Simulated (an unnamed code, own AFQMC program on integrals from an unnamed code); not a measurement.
**BGeH₄+ (singlet): AFQMC on the coupled-cluster ladder, 6-31G**

How near does AFQMC come to the top of the ladder for BGeH₄+ (singlet)?

Program: unnamed code, Gaussian basis, and an in-house AFQMC program on its integrals; all values are calculated. Level of theory: 6-31G, frozen cores. These are calculated values, not measurements.

Plan: PBE (unrestricted); r2SCAN (unrestricted); PBE0 (unrestricted); B3LYP (unrestricted); wB97M-V (unrestricted); B2PLYP (unrestricted); CCSD(T) on RHF; CCSDT(Q) on RHF; Phaseless AFQMC, single-determinant trial on RHF; Free-projection AFQMC, CISD trial on RHF; Free-projection AFQMC, CID trial on RHF; Free-projection AFQMC, CISD trial on RHF; UHF.

1 further run of the same task is left out (it didn't finish).

## 1. The system

The geometry is a PBE0/def2-TZVP stationary point (not a proven minimum) of the parent state, kept for this charge and spin. No spin-orbit coupling is included. The filled d shell of Ge may be among the frozen orbitals whatever the setting's name suggests; the logs give the count.

6 atoms, charge 1, spin multiplicity 1.

Atoms are counted from 1 here; the program's logs count them from 0.

Bond lengths: Ge1–B2 1.974 Å, Ge1–H3 1.536 Å, Ge1–H4 1.536 Å, B2–H5 1.193 Å, B2–H6 1.193 Å. Angles: B2–Ge1–H3 125.2°, B2–Ge1–H4 125.2°, H3–Ge1–H4 109.7°, Ge1–B2–H5 119.1°, Ge1–B2–H6 119.1°, H5–B2–H6 121.9°.

## 2. PBE (unrestricted)

File in.yaml:

```yaml
crystal:
  periodic: [false, false, false]
  atoms:
    - {symbol: Ge, position_ang: [0.000000, 0.000000, 0.282333]}
    - {symbol: B, position_ang: [0.000000, 0.000000, -1.691224]}
    - {symbol: H, position_ang: [0.000000, 1.255258, 1.166980]}
    - {symbol: H, position_ang: [0.000000, -1.255258, 1.166980]}
    - {symbol: H, position_ang: [0.000000, 1.042369, -2.270633]}
    - {symbol: H, position_ang: [0.000000, -1.042369, -2.270633]}
basis:
  gaussian: {orbitals: 6-31G}
total_charge: 1
magnetization: {spin_polarized: true, initial_magnetization: 0}
hamiltonian: {xc: {name: PBE}}
output: {orbitals: {seedname: orbitals}}
```

The run is started by

```sh
$ dft run in.yaml --threads 1 --pin off --events-out ev --progress --plain --max-ram 1382MiB
```

Standard output:

```text
Functional definition: PBE
  name "PBE"
  cite "Perdew, Burke & Ernzerhof, Phys. Rev. Lett. 77, 3865 (1996) doi:10.1103/PhysRevLett.77.3865"
  parent pbe
  parameter kappa = 0.804
  parameter beta = 0.06672455060314922
  exchange = pbe_x(kappa = kappa, mu = beta*pi^2/3)
  correlation = pbe_c(beta = beta)
504 factors; integrals over basis functions are off by at most 4.4e-4 eV
mean field evaluation 1: about -57227.2844 eV, gradient 1.7e1 eV
mean field evaluation 2: about -57227.5240 eV, gradient 1.7e1 eV
mean field evaluation 4: about -57229.3629 eV, gradient 4.3e-1 eV
mean field evaluation 8: about -57229.3480 eV, gradient 6.6e-3 eV
mean field -57229.34804475 eV, -2103.1397491991 hartree, gradient 1.9e-5 eV, S^2 0.000000; 0 other end points of the search recorded, 0 dependent functions left out
reference -57229.34807687 eV, -2103.1397503796 hartree; 20, 20 occupied and 26, 26 virtual orbitals, 504 factors
Total energy: -57229.34807687 eV, -2103.1397503796 hartree
```

Wall time 8.6 s (1 thread of Intel Xeon at 2.50GHz (Skylake/Cascade Lake), shared host).

From the report: ⟨S²⟩ of the determinant 0.000 (pure singlet: 0.00).

## 3. r2SCAN (unrestricted)

Edit in.yaml of step 2 so:

```diff
@@ -13,3 +13,2 @@
 magnetization: {spin_polarized: true, initial_magnetization: 0}
-hamiltonian: {xc: {name: PBE}}
-output: {orbitals: {seedname: orbitals}}
+hamiltonian: {xc: {name: r2SCAN}}
```

Launched as before.

Standard output:

```text
Functional definition: r2SCAN
  name "r2SCAN"
  cite "Furness, Kaplan, Ning, Perdew & Sun, J. Phys. Chem. Lett. 11, 8208 (2020) doi:10.1021/acs.jpclett.0c02405"
  cite "Furness, Kaplan, Ning, Perdew & Sun, J. Phys. Chem. Lett. 11, 9248 (2020) doi:10.1021/acs.jpclett.0c03077"
  parent r2scan
  parameter k0 = 0.174
  parameter k1 = 0.065
  parameter a1 = 4.9479
  exchange = r2scan_x(k0 = k0, k1 = k1, a1 = a1)
  correlation = r2scan_c
504 factors; integrals over basis functions are off by at most 4.4e-4 eV
mean field evaluation 1: about -57236.8400 eV, gradient 1.4e1 eV
mean field evaluation 2: about -57237.3011 eV, gradient 1.2e1 eV
mean field evaluation 4: about -57238.2512 eV, gradient 4.1e-1 eV
mean field evaluation 8: about -57238.2425 eV, gradient 2.0e-3 eV
mean field -57238.24245243 eV, -2103.4666126524 hartree, gradient 1.7e-5 eV, S^2 0.000000; 0 other end points of the search recorded, 0 dependent functions left out
reference -57238.24246250 eV, -2103.4666130228 hartree; 20, 20 occupied and 26, 26 virtual orbitals, 504 factors
Total energy: -57238.24246250 eV, -2103.4666130228 hartree
```

Wall time 18 s (1 thread of Intel Xeon at 2.50GHz (Skylake/Cascade Lake), shared host).

From the report: ⟨S²⟩ of the determinant 0.000 (pure singlet: 0.00).

## 4. PBE0 (unrestricted)

Edit in.yaml of step 3 so:

```diff
@@ -13,2 +13,3 @@
 magnetization: {spin_polarized: true, initial_magnetization: 0}
-hamiltonian: {xc: {name: r2SCAN}}
+hamiltonian: {xc: {name: PBE0}}
+output: {orbitals: {seedname: orbitals}}
```

The command is unchanged.

Standard output:

```text
Functional definition: PBE0
  name "PBE0"
  cite "Adamo & Barone, J. Chem. Phys. 110, 6158 (1999) doi:10.1063/1.478522"
  cite "Perdew, Burke & Ernzerhof, Phys. Rev. Lett. 77, 3865 (1996) doi:10.1103/PhysRevLett.77.3865"
  parent pbe
  parameter a = 0.25
  parameter kappa = 0.804
  parameter beta = 0.06672455060314922
  exchange = (1 - a)*pbe_x(kappa = kappa, mu = beta*pi^2/3) + a*exact_x
  correlation = pbe_c(beta = beta)
504 factors; integrals over basis functions are off by at most 4.4e-4 eV
mean field evaluation 1: about -57230.1821 eV, gradient 1.3e1 eV
mean field evaluation 2: about -57230.7757 eV, gradient 8.9e0 eV
mean field evaluation 4: about -57231.2650 eV, gradient 3.3e-1 eV
mean field evaluation 8: about -57231.3165 eV, gradient 1.5e-2 eV
mean field -57231.31654342 eV, -2103.2120901911 hartree, gradient 1.0e-5 eV, S^2 0.000000; 0 other end points of the search recorded, 0 dependent functions left out
reference -57231.31656647 eV, -2103.2120910381 hartree; 20, 20 occupied and 26, 26 virtual orbitals, 504 factors
Total energy: -57231.31656647 eV, -2103.2120910381 hartree
```

Wall time 12 s (1 thread of Intel Xeon at 2.50GHz (Skylake/Cascade Lake), shared host).

From the report: ⟨S²⟩ of the determinant 0.000 (pure singlet: 0.00).

## 5. B3LYP (unrestricted)

Edit in.yaml of step 4 so:

```diff
@@ -13,3 +13,2 @@
 magnetization: {spin_polarized: true, initial_magnetization: 0}
-hamiltonian: {xc: {name: PBE0}}
-output: {orbitals: {seedname: orbitals}}
+hamiltonian: {xc: {name: B3LYP}}
```

Same command.

Standard output:

```text
Functional definition: B3LYP
  name "B3LYP"
  cite "Stephens, Devlin, Chabalowski & Frisch, J. Phys. Chem. 98, 11623 (1994) doi:10.1021/j100096a001"
  cite "Becke, Phys. Rev. A 38, 3098 (1988) doi:10.1103/PhysRevA.38.3098"
  cite "Lee, Yang & Parr, Phys. Rev. B 37, 785 (1988) doi:10.1103/PhysRevB.37.785"
  cite "Vosko, Wilk & Nusair, Can. J. Phys. 58, 1200 (1980) doi:10.1139/p80-159"
  parameter a0 = 0.2
  parameter ax = 0.72
  parameter ac = 0.81
  exchange = (1 - a0 - ax)*slater_x + ax*b88_x + a0*exact_x
  correlation = (1 - ac)*vwn_rpa_c + ac*lyp_c
504 factors; integrals over basis functions are off by at most 4.4e-4 eV
mean field evaluation 1: about -57239.6659 eV, gradient 1.4e1 eV
mean field evaluation 2: about -57240.3337 eV, gradient 1.1e1 eV
mean field evaluation 4: about -57241.0666 eV, gradient 3.8e-1 eV
mean field evaluation 8: about -57241.1067 eV, gradient 1.8e-3 eV
mean field -57241.10669361 eV, -2103.5718715745 hartree, gradient 2.4e-5 eV, S^2 0.000000; 0 other end points of the search recorded, 0 dependent functions left out
reference -57241.10690094 eV, -2103.5718791936 hartree; 20, 20 occupied and 26, 26 virtual orbitals, 504 factors
Total energy: -57241.10690094 eV, -2103.5718791936 hartree
```

Wall time 7.5 s (1 thread of Intel Xeon at 2.50GHz (Skylake/Cascade Lake), shared host).

From the report: ⟨S²⟩ of the determinant 0.000 (pure singlet: 0.00).

## 6. wB97M-V (unrestricted)

Edit in.yaml of step 5 so:

```diff
@@ -13,2 +13,3 @@
 magnetization: {spin_polarized: true, initial_magnetization: 0}
-hamiltonian: {xc: {name: B3LYP}}
+hamiltonian: {xc: {name: wB97M-V}}
+output: {orbitals: {seedname: orbitals}}
```

Launched as before.

Standard output:

```text
Functional definition: wB97M-V
  name "wB97M-V"
  cite "Mardirossian & Head-Gordon, J. Chem. Phys. 144, 214110 (2016) doi:10.1063/1.4952647"
  cite "Becke, J. Chem. Phys. 107, 8554 (1997) doi:10.1063/1.475007"
  cite "Vydrov & Van Voorhis, J. Chem. Phys. 133, 244103 (2010) doi:10.1063/1.3521275"
  # Of w^i u^j: cxij and so on, Table III.
  parameter omega = 0.3/bohr
  parameter cx = 0.15
  parameter cx01 = 1.007
  parameter cx10 = 0.259
  parameter css00 = 0.443
  parameter css04 = -1.437
  parameter css10 = -4.535
  parameter css20 = -3.390
  parameter css43 = 4.278
  parameter cos00 = 1.000
  parameter cos10 = 1.358
  parameter cos20 = 2.924
  parameter cos21 = -8.812
  parameter cos60 = -1.390
  parameter cos61 = 9.142
  parameter b = 6.0
  parameter c = 0.01
  gx(w, u) = 1 - cx + cx01*u + cx10*w
  gss(w, u) = css00 + css04*u^4 + css10*w + css20*w^2 + css43*w^4*u^3
  gos(w, u) = cos00 + cos10*w + (cos20 + cos21*u)*w^2 + (cos60 + cos61*u)*w^6
  exchange = spin_sum(e_x_unif_sr(omega)*gx(b97_w, b97_u_x)) + cx*exact_x_sr(omega) + exact_x_lr(omega)
  correlation = spin_sum(e_c_pw_mod_same_spin*gss(b97_w, b97_u_same))
      + integral(e_c_pw_mod_opposite_spin*gos(b97_w_opposite, b97_u_opposite)) + vv10(b, c)
504 factors; integrals over basis functions are off by at most 4.4e-4 eV
155 factors; integrals over basis functions are off by at most 1.1e-5 eV
mean field evaluation 1: about -57235.1404 eV, gradient 9.3e0 eV
mean field evaluation 2: about -57235.6487 eV, gradient 4.6e0 eV
mean field evaluation 4: about -57235.7213 eV, gradient 2.4e-1 eV
mean field evaluation 8: about -57235.7490 eV, gradient 9.0e-3 eV
mean field -57235.74904158 eV, -2103.3749814939 hartree, gradient 1.8e-5 eV, S^2 0.000000; 0 other end points of the search recorded, 0 dependent functions left out
reference -57235.74907879 eV, -2103.3749828614 hartree; 20, 20 occupied and 26, 26 virtual orbitals, 504 factors
Total energy: -57235.74907879 eV, -2103.3749828614 hartree
```

Run time: 28 s. Hardware: 1 thread of Intel Xeon at 2.50GHz (Skylake/Cascade Lake), shared host.

From the report: ⟨S²⟩ of the determinant 0.000 (pure singlet: 0.00).

## 7. B2PLYP (unrestricted)

Edit in.yaml of step 6 so:

```diff
@@ -13,3 +13,3 @@
 magnetization: {spin_polarized: true, initial_magnetization: 0}
-hamiltonian: {xc: {name: wB97M-V}}
-output: {orbitals: {seedname: orbitals}}
+hamiltonian: {xc: {name: B2PLYP}}
+correlation: {electrons: outside_noble_gas}
```

The command is unchanged.

Standard output:

```text
Functional definition: B2PLYP
  name "B2PLYP"
  cite "Grimme, J. Chem. Phys. 124, 034108 (2006) doi:10.1063/1.2148954"
  cite "Becke, Phys. Rev. A 38, 3098 (1988) doi:10.1103/PhysRevA.38.3098"
  cite "Lee, Yang & Parr, Phys. Rev. B 37, 785 (1988) doi:10.1103/PhysRevB.37.785"
  parameter a = 0.53
  parameter c = 0.27
  exchange = (1 - a)*b88_x + a*exact_x
  correlation = (1 - c)*lyp_c + c*(mp2_os + mp2_ss)
504 factors; integrals over basis functions are off by at most 4.4e-4 eV
mean field evaluation 1: about -57225.2423 eV, gradient 9.6e0 eV
mean field evaluation 2: about -57225.2319 eV, gradient 9.6e0 eV
mean field evaluation 4: about -57225.8720 eV, gradient 9.3e-1 eV
mean field evaluation 8: about -57225.8735 eV, gradient 5.3e-3 eV
mean field -57225.87349343 eV, -2103.0120617933 hartree, gradient 3.0e-6 eV, S^2 0.000000; 0 other end points of the search recorded, 0 dependent functions left out
15 core orbitals not correlated: weight in the atoms' cores, before any rotation towards them, 0.997 or more for the frozen orbitals, at most 0.001 for the correlated occupied ones
reference -57225.87362415 eV, -2103.0120665971 hartree; 5, 5 occupied and 26, 26 virtual orbitals, 504 factors
second order -3.10751686 eV of doubles, -0.00000000 eV of singles
Total energy: -57226.71265370 eV, -2103.0429003645 hartree
```

It took 9.5 s on 1 thread of Intel Xeon at 2.50GHz (Skylake/Cascade Lake), shared host.

From the report: ⟨S²⟩ of the determinant 0.000 (pure singlet: 0.00).

## 8. CCSD(T) on RHF

Edit in.yaml of step 7 so:

```diff
@@ -12,4 +12,3 @@
 total_charge: 1
-magnetization: {spin_polarized: true, initial_magnetization: 0}
-hamiltonian: {xc: {name: B2PLYP}}
-correlation: {electrons: outside_noble_gas}
+magnetization: {spin_polarized: false}
+correlation: {method: ccsd_t, electrons: outside_noble_gas, hamiltonian_folder: ham}
```

The command is unchanged.

Standard output:

```text
Functional definition: HF
  name "HF"
  cite "Fock, Z. Phys. 61, 126 (1930) doi:10.1007/BF01340294"
  parent pbe
  exchange = exact_x
  correlation = 0
504 factors; integrals over basis functions are off by at most 4.4e-4 eV
mean field evaluation 1: about -57189.0665 eV, gradient 1.1e1 eV
mean field evaluation 2: about -57189.0639 eV, gradient 1.1e1 eV
mean field evaluation 4: about -57189.6504 eV, gradient 1.2e0 eV
mean field evaluation 8: about -57189.6532 eV, gradient 4.5e-6 eV
mean field evaluation 16: about -57189.6531 eV, gradient 2.3e-1 eV
mean field -57189.65318956 eV, -2101.6809901771 hartree, gradient 8.4e-7 eV, S^2 0.000000; 0 other end points of the search recorded, 0 dependent functions left out
15 core orbitals not correlated: weight in the atoms' cores, before any rotation towards them, 0.998 or more for the frozen orbitals, at most 0.001 for the correlated occupied ones
reference -57189.65318956 eV, -2101.6809901771 hartree; 5, 5 occupied and 26, 26 virtual orbitals, 504 factors
second order -2.45326550 eV of doubles, -0.00000000 eV of singles
cycle   1  -2.99141819 eV  change   -5.4e-1 eV  update   5.6e-2
cycle   2  -3.22295578 eV  change   -2.3e-1 eV  update   2.1e-2
cycle   3  -3.22846517 eV  change   -5.5e-3 eV  update   3.7e-3
cycle   4  -3.22881791 eV  change   -3.5e-4 eV  update   9.8e-4
cycle   5  -3.22890644 eV  change   -8.9e-5 eV  update   3.8e-4
cycle   6  -3.22882126 eV  change    8.5e-5 eV  update   1.2e-4
cycle   7  -3.22881904 eV  change    2.2e-6 eV  update   4.3e-5
cycle   8  -3.22883070 eV  change   -1.2e-5 eV  update   1.5e-5
cycle   9  -3.22882667 eV  change    4.0e-6 eV  update   4.4e-6
perturbative correction -0.05184492 eV, -0.0019052656 hartree
Total energy: -57192.93386115 eV, -2101.8015526343 hartree
```

Run time: 5.5 s. Hardware: 1 thread of Intel Xeon at 2.50GHz (Skylake/Cascade Lake), shared host.

From the report: correlation -3.2807 eV; T1 0.007; largest double amplitude 0.04.

This run also writes the integrals to the folder ham.

[end of part 1 of 2]
